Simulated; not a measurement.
# Ionisation energy and size from Mg to Ar

How do ionisation energy and radius run along this set of elements? Each needs two runs, the species and its ion; the difference of their energies is the Δ-SCF value.

The numbers are computed with a radial shooting solver on a logarithmic mesh, Libxc functionals (Dirac Kohn-Sham, PBE, spin-unpolarised, spherical densities, finite nucleus; open shells fill j = l - 1/2 first), except any that are marked as measured or tabulated.

### 1 Starting point

| Item | Value |
| --- | --- |
| species | Mg, Al, Si, P, S, Cl, Ar |
| runs | 14, each species and its next ion |

### 2 Mg, [Ne] 3s2

The run's settings:

```text
Z 12
configuration [Ne] 3s2
relativity Dirac
functional pbe,pbe
spin unpolarised
j_filling energy
nucleus finite rms 3.057 fm
c 137.035999084
```

### 3 Mg⁺, [Ne] 3s1

Changes since step 2:

```diff
@@ -1,3 +1,3 @@
 Z 12
-configuration [Ne] 3s2
+configuration [Ne] 3s1
 relativity Dirac
```

### 4 Al, [Ne] 3s2 3p1

The run's settings:

```text
Z 13
configuration [Ne] 3s2 3p1
relativity Dirac
functional pbe,pbe
spin unpolarised
j_filling energy
nucleus finite rms 3.061 fm
c 137.035999084
```

### 5 Al⁺, [Ne] 3s2

Changes since step 4:

```diff
@@ -1,3 +1,3 @@
 Z 13
-configuration [Ne] 3s2 3p1
+configuration [Ne] 3s2
 relativity Dirac
```

### 6 Si, [Ne] 3s2 3p2

The run's settings:

```text
Z 14
configuration [Ne] 3s2 3p2
relativity Dirac
functional pbe,pbe
spin unpolarised
j_filling energy
nucleus finite rms 3.1224 fm
c 137.035999084
```

### 7 Si⁺, [Ne] 3s2 3p1

Changes since step 6:

```diff
@@ -1,3 +1,3 @@
 Z 14
-configuration [Ne] 3s2 3p2
+configuration [Ne] 3s2 3p1
 relativity Dirac
```

### 8 P, [Ne] 3s2 3p3

The run's settings:

```text
Z 15
configuration [Ne] 3s2 3p3
relativity Dirac
functional pbe,pbe
spin unpolarised
j_filling energy
nucleus finite rms 3.1889 fm
c 137.035999084
```

### 9 P⁺, [Ne] 3s2 3p2

Changes since step 8:

```diff
@@ -1,3 +1,3 @@
 Z 15
-configuration [Ne] 3s2 3p3
+configuration [Ne] 3s2 3p2
 relativity Dirac
```

### 10 S, [Ne] 3s2 3p4

The run's settings:

```text
Z 16
configuration [Ne] 3s2 3p4
relativity Dirac
functional pbe,pbe
spin unpolarised
j_filling energy
nucleus finite rms 3.2611 fm
c 137.035999084
```

### 11 S⁺, [Ne] 3s2 3p3

Changes since step 10:

```diff
@@ -1,3 +1,3 @@
 Z 16
-configuration [Ne] 3s2 3p4
+configuration [Ne] 3s2 3p3
 relativity Dirac
```

### 12 Cl, [Ne] 3s2 3p5

The run's settings:

```text
Z 17
configuration [Ne] 3s2 3p5
relativity Dirac
functional pbe,pbe
spin unpolarised
j_filling energy
nucleus finite rms 3.3654 fm
c 137.035999084
```

### 13 Cl⁺, [Ne] 3s2 3p4

Changes since step 12:

```diff
@@ -1,3 +1,3 @@
 Z 17
-configuration [Ne] 3s2 3p5
+configuration [Ne] 3s2 3p4
 relativity Dirac
```

### 14 Ar, [Ar]

The run's settings:

```text
Z 18
configuration [Ar]
relativity Dirac
functional pbe,pbe
spin unpolarised
j_filling energy
nucleus finite rms 3.4274 fm
c 137.035999084
```

### 15 Ar⁺, [Ne] 3s2 3p5

Changes since step 14:

```diff
@@ -1,3 +1,3 @@
 Z 18
-configuration [Ar]
+configuration [Ne] 3s2 3p5
 relativity Dirac
```

**Question.** What will these runs give? Wanted: for each run, species; configuration; Δ-SCF; NIST; −ε(HOMO); its level; widest level; its <r>.

**Answer**, as computed:

| species | configuration | Δ-SCF (eV) | NIST (eV) | −ε(HOMO) (eV) | its level | widest level | its <r> (bohr) |
| --- | --- | --- | --- | --- | --- | --- | --- |
| Mg | [Ne] 3s2 | 7.960 | 7.646 (exp.) | 4.705 | 3s1/2 | 3s1/2 | 3.15 |
| Al | [Ne] 3s2 3p1 | 5.772 | 5.986 (exp.) | 2.718 | 3p1/2 | 3p1/2 | 3.44 |
| Si | [Ne] 3s2 3p2 | 7.755 | 8.152 (exp.) | 4.090 | 3p1/2 | 3p1/2 | 2.79 |
| P | [Ne] 3s2 3p3 | 9.696 | 10.487 (exp.) | 5.477 | 3p3/2 | 3p3/2 | 2.38 |
| S | [Ne] 3s2 3p4 | 11.726 | 10.360 (exp.) | 6.971 | 3p3/2 | 3p3/2 | 2.08 |
| Cl | [Ne] 3s2 3p5 | 13.822 | 12.968 (exp.) | 8.547 | 3p3/2 | 3p3/2 | 1.85 |
| Ar | [Ar] | 15.992 | 15.760 (exp.) | 10.211 | 3p3/2 | 3p3/2 | 1.67 |

Reference values: NIST Atomic Spectra Database (exp. measured, semi-emp. semi-empirical, theory a theoretical value adopted there). By these runs, which need not match the measured order, Ar holds its electron most tightly (15.992 eV) and Al least (5.772 eV); the widest outer orbital is the 3p1/2 of Al. The Δ-SCF values miss the measured or semi-empirical entries by +1.3 % in the signed mean; the largest miss is +13.2 % (S). Spin polarisation and multiplet splitting are left out, so open shells lie too high by an amount that depends on their filling.

**Sources of the measured values.**

NIST Atomic Spectra Database reports: ionisation energy of Mg 7.64624 eV; ionisation energy of Al 5.98577 eV; ionisation energy of Si 8.15168 eV; ionisation energy of P 10.4867 eV; ionisation energy of S 10.36 eV; ionisation energy of Cl 12.9676 eV; ionisation energy of Ar 15.7596 eV.

Timing: 14 timed runs behind this needed 0.07 to 0.1 s of wall time each (median 0.09 s), on one thread (processor not recorded).
